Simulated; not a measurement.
# CaI: which structure is lowest

Which of 2 starting structures gives the lowest energy for CaI? Each is relaxed alike.

Method: DFT PBE, scalar-relativistic, plane waves, PAW.

5 further runs of the same task are left out: 1 that didn't finish, 4 set aside as unsound or not needed.

## (1) The structure to begin with

It takes space group P-6m2 (No. 187, hexagonal). The conventional cell has a = 4.147 Å, b = 4.147 Å, c = 4.576 Å, α = 90.00°, β = 90.00°, γ = 120.00°. Ca (site symmetry -6m2) is surrounded by 6 I at 3.31 Å. I (site symmetry -6m2) has 6 Ca at 3.31 Å as nearest neighbours.

As a file:

```
Ca I
1.0
     4.14682    0.00000    0.00000
    -2.07341    3.59125    0.00000
     0.00000    0.00000    4.57623
Ca I
1 1
Direct
  0.00000 0.00000 0.50000
  0.66667 0.33333 0.00000
```

This is candidate A: structure listed in a database for this formula (P-6m2, No. 187).

## (2) A first look at the start (candidate A)

The input, input.yaml:

```yaml
crystal:
  lattice:
    - [4.1468204634, 0.0, 0.0]
    - [-2.0734102317, 3.5912518662, 0.0]
    - [0.0, 0.0, 4.576229]
  atoms:
    - { symbol: Ca, position: [0.0, 0.0, 0.5] }
    - { symbol: I, position: [0.66666667, 0.33333333, 0.0] }
basis:
  ecutwfc: 420
kpoints:
  mp_grid: { grid: [6, 6, 4] }
hamiltonian:
  xc: pbe
scf:
  occupations: { method: gaussian, width: 0.1 }
  lower_state_search: "off"
output:
  forces: true
  stress: true
  eigenvalues: true
```

The run is started by

```
dft run input.yaml --threads 1 --pin off --max-ram 2560MiB --backend cpu --events-out ev --progress --plain --runs-dir out
```

Log, shortened:

```text
Warning: RAYON_NUM_THREADS=1 ignored (pool sized by the plan → 1); use --threads N
[...]
Pseudopotentials: kind: paw
Pseudopotential: Ca, paw, valence charge 10, recommended cutoff 420 eV (normal), Ca.paw
Pseudopotential: I, paw, valence charge 17, recommended cutoff 420 eV (normal), I.paw
Functional definition: PBE
[...]
Crystal: 2 atoms, lattice volume = 68.150 Å³
Basis set: ecut = 420 eV, 1305 PW (Γ), exchange–correlation on 60×60×64 points (8 copies of the dense FFT grid, shifted against one another)
Bands: 18, of which v1, the nominal top of the filled ones, is band 14 counted from 1 (13 counted from 0)
Symmetry: 12 space group operations
Space group: P-6m2 (ITA 187), of the structure as read, at distance tolerance 4.1e-5 Å
[...]
SCF converged after 6 iterations
Free energy (F): -9331.717287 eV
[...]
E sigma→0 (E₀):  -9331.709097 eV
Entropy (-TS):   -0.016380 eV (-8.190 meV/atom)
Fermi energy:    8.948899 eV
[...]
--- Forces (eV/Å), atoms counted from 1 ---
  atom   1  Ca     0.00000000     0.00000000     0.00000000
  atom   2  I      0.00000000     0.00000000     0.00000000
[...]
--- Stress (GPa, compression-positive) ---
       -0.091985       0.000000       0.000000
        0.000000      -0.091985       0.000000
        0.000000       0.000000      -0.895726
  P = ⅓ Tr σ = -0.3599 GPa (-3.599 kbar)
--- Band table (eV; the first three rows and the last of 21) ---
  k-point 0: bands = ["-38.2460", "-38.2360", "-38.2360", "-38.1985", "-38.1985", "-33.5438", "-14.6137", "-14.5091", "-14.5091", "-6.2587", "4.0602", "5.2244", "5.2244", "7.4318", "9.5183", "11.1310", "11.1310", "11.3371"]
[...]
```

Wall time 3 s (1 thread of Arm Neoverse V1, shared host); peak memory 0.31 GiB.

The probe gives pressure -0.4 GPa, largest force 0.00 eV/Å, gap on this mesh none (metal). The gap decides the next run's mesh: 18×18×12 points.

## (3) Full relaxation (candidate A)

input.yaml: that of step 2 with these lines changed.

```diff
@@ -11,3 +11,3 @@
 kpoints:
-  mp_grid: { grid: [6, 6, 4] }
+  mp_grid: { grid: [18, 18, 12] }
 hamiltonian:
@@ -16,3 +16,2 @@
   occupations: { method: gaussian, width: 0.1 }
-  lower_state_search: "off"
 output:
@@ -21 +20,6 @@
   eigenvalues: true
+relax:
+  adjacent_minimum: "off"
+  f_tol: 0.01
+  max_steps: 80
+  cell: { stress_tol: 0.05 }
```

The run is started by

```
dft run input.yaml --threads 1 --pin off --max-ram 2560MiB --backend cpu --events-out ev --progress --plain --runs-dir out
```

Log, shortened:

```text
Warning: RAYON_NUM_THREADS=1 ignored (pool sized by the plan → 1); use --threads N
[...]
[... 4 set-up lines as earlier in the session ...]
[...]
Crystal: 2 atoms, lattice volume = 68.150 Å³
[...]
--- Relaxed structure (3 steps of the walk, 3 accepted, 1 SCFs on fresh bases) ---
  F+E_penalty+E_count = -9331.72487751 eV   max|allowed force component| = 5.435e-17 eV/Å   (the final SCF, on the basis selected at the relaxed cell)
  cell:  # Å, volume = 67.5336 Å³
    - [4.134547411130493, 0.0, 0.0]
    - [-2.0672737055652464, 3.5806230911901906, 0.0]
    - [0.0, 0.0, 4.561772383741867]
  atoms:
    - { symbol: Ca, position: [-9.25185860747469e-18, -1.8503717008154228e-17, 0.5] }
    - { symbol: I, position: [0.6666666666666665, 0.33333333333333326, 0.0] }
```

Run time: 2.6 min. Hardware: 1 thread of Arm Neoverse V1, shared host; peak memory 0.6 GiB.

Step by step:

| step | energy from step 1 (eV/cell) | largest force component (eV/Å) | pressure (GPa) | volume (Å³) |
| --- | --- | --- | --- | --- |
| 1 | 0.0000 | 0.0000 | -0.20 | 68.15 |
| 2 | -0.0004 | 0.0000 | -0.08 | 67.77 |
| 3 | -0.0004 | 0.0000 | 0.00 | 67.53 |
| 4 | -0.0004 | 0.0000 | 0.00 | 67.53 |

Step 1 is the start. Step 4 repeats the geometry before it on a plane-wave basis chosen anew for that cell, so its energy need not be comparable with the rows above.

|  | before | after | change |
| --- | --- | --- | --- |
| a (Å) | 4.147 | 4.135 | -0.3 % |
| b (Å) | 4.147 | 4.135 | -0.3 % |
| c (Å) | 4.576 | 4.562 | -0.3 % |
| volume (Å³/atom) | 34.08 | 33.77 | -0.9 % |
| shortest distance (Å) | 3.312 | 3.302 | -0.3 % |
| space group (0.01 Å) | P-6m2 | P-6m2 | same |

Forces and stress were held to the start's 12 operations: a distortion of lower symmetry was not tested.

## (4) Variant: ecutwfc 200 eV, mp_grid.shift [0.5, 0.5, 0.5]

The input, input.yaml:

```yaml
crystal:
  lattice:
    - [4.1345474111, 0.0, 0.0]
    - [-2.0672737056, 3.5806230912, 0.0]
    - [0.0, 0.0, 4.5617723837]
  atoms:
    - { symbol: Ca, position: [0.0, 0.0, 0.5] }
    - { symbol: I, position: [0.6666666667, 0.3333333333, 0.0] }
basis:
  ecutwfc: "200 eV"
kpoints:
  mp_grid: { grid: [18, 18, 12], shift: [0.5, 0.5, 0.5] }
hamiltonian:
  xc: pbe
scf:
  occupations: { method: gaussian, width: 0.1 }
output:
  forces: true
  eigenvalues: true
  stress: true
```

The run is started by

```
dft run input.yaml --threads 1 --pin off --max-ram 2560MiB --backend cpu --events-out ev --progress --plain --runs-dir out
```

Log, shortened:

```text
Warning: basis.ecutwfc = 200 eV is below the records' recommended 420 eV, and the density's cutoff is lower with it unless basis.ecutrho_ratio is high enough to keep the records' density cutoff: compare with a run at a higher cutoff
Warning: crystal.symmetry: narrowed to the stabiliser of the k-point mesh — unitary ops 12 → 4; excluded 8 operations that carry a point of the 18×18×12 mesh (shift [0.5, 0.5, 0.5]) off the mesh (the run samples exactly the mesh kpoints.mp_grid names, as under crystal.symmetry.detect: [...]
Warning: RAYON_NUM_THREADS=1 ignored (pool sized by the plan → 1); use --threads N
[...]
[... 1 set-up line as earlier in the session ...]
[...]
SCF converged after 8 iterations
Free energy (F): -9321.391922 eV
[...]
E sigma→0 (E₀):  -9321.384734 eV
Entropy (-TS):   -0.014377 eV (-7.188 meV/atom)
Fermi energy:    9.066253 eV
[...]
--- Forces (eV/Å), atoms counted from 1 ---
  atom   1  Ca    -0.00055907     0.00032278     0.00000000
  atom   2  I      0.00055939    -0.00032296     0.00000000
[...]
--- Stress (GPa, compression-positive) ---
       -0.822641      -0.005289       0.000000
       -0.005289      -0.828748       0.000000
        0.000000       0.000000       0.936542
  P = ⅓ Tr σ = -0.2383 GPa (-2.383 kbar)
--- Band table (eV; the first three rows and the last of 540) ---
  k-point 0: bands = ["-39.4114", "-39.2519", "-39.2339", "-39.1293", "-39.1279", "-33.9625", "-14.8949", "-14.7961", "-14.7951", "-6.3949", "4.1005", "5.1957", "5.2881", "7.5919", "9.7379", "11.4375", "11.5063", "11.9118"]
[...]
```

Run time: 24 s. Hardware: 1 thread of Arm Neoverse V1, shared host; peak memory 0.49 GiB.

```csv
run,ending,energy change,pressure (GPa),gap (eV),force (eV/Å),cycles,time
step 3,converged,0,0.0,0.00,0.00,-,2.6 min
variant,converged,+5.17 eV/atom,-0.2,0.00,0.00,8,24 s
```

Changing the cutoff and k-point mesh moves the energy by +5.17 eV/atom. More than one kind of setting changed, and this run alone doesn't tell their shares apart. The log warns that the cutoff is under what these potentials recommend, so the shift holds truncation error. These settings are too coarse to quote as the system's properties.

## (5) Candidate B: NaTl (B32) type (Fd-3m, No. 227)

It takes space group Fd-3m (No. 227, cubic). Conventional cell: a = 8.271 Å, b = 8.271 Å, c = 8.271 Å, α = 90.00°, β = 90.00°, γ = 90.00°. Ca (site symmetry -43m) is surrounded by 4 Ca at 3.58 Å and 4 I at 3.58 Å. I (site symmetry -43m) is surrounded by 4 Ca at 3.58 Å and 4 I at 3.58 Å.

```
CELL_PARAMETERS angstrom
0.00000 4.13556 4.13556
4.13556 0.00000 4.13556
4.13556 4.13556 0.00000
ATOMIC_POSITIONS crystal
Ca 0.50000 0.50000 0.50000
Ca 0.75000 0.75000 0.75000
I 0.00000 0.00000 0.00000
I 0.25000 0.25000 0.25000
```

## (6) A first look at the start (candidate B)

The input, input.yaml:

```yaml
crystal:
  lattice:
    - [0.0, 4.1355611007, 4.1355611007]
    - [4.1355611007, 0.0, 4.1355611007]
    - [4.1355611007, 4.1355611007, 0.0]
  atoms:
    - { symbol: Ca, position: [0.5, 0.5, 0.5] }
    - { symbol: Ca, position: [0.75, 0.75, 0.75] }
    - { symbol: I, position: [0.0, 0.0, 0.0] }
    - { symbol: I, position: [0.25, 0.25, 0.25] }
basis:
  ecutwfc: 420
kpoints:
  mp_grid: { grid: [4, 4, 4] }
hamiltonian:
  xc: pbe
scf:
  occupations: { method: gaussian, width: 0.1 }
  lower_state_search: "off"
output:
  forces: true
  stress: true
  eigenvalues: true
```

The run is started by

```
dft run input.yaml --threads 1 --pin off --max-ram 2560MiB --backend cpu --events-out ev --progress --plain --runs-dir out
```

Log, shortened:

```text
[...]
SCF converged after 8 iterations
Free energy (F): -18661.142769 eV
[...]
E sigma→0 (E₀):  -18661.130861 eV
Entropy (-TS):   -0.023817 eV (-5.954 meV/atom)
Fermi energy:    8.258777 eV
[...]
--- Forces (eV/Å), atoms counted from 1 ---
  atom   1  Ca     0.00000000    -0.00000000    -0.00000000
  atom   2  Ca     0.00000000    -0.00000000     0.00000000
  atom   3  I     -0.00000000    -0.00000000     0.00000000
  atom   4  I      0.00000000     0.00000000    -0.00000000
[...]
--- Stress (GPa, compression-positive) ---
        1.769769       0.000000       0.000000
       -0.000000       1.769769      -0.000000
       -0.000000       0.000000       1.769769
  P = ⅓ Tr σ = 1.7698 GPa (17.698 kbar)
--- Band table (eV; the first three rows and the last of 8) ---
[...]
```

Wall time 2.6 s (1 thread of Arm Neoverse V1, shared host); peak memory 0.36 GiB.

The probe gives pressure 1.8 GPa, largest force 0.00 eV/Å, gap on this mesh none (metal). The gap decides the next run's mesh: 10×10×10 points.

(Continued in part 2 of 2.)
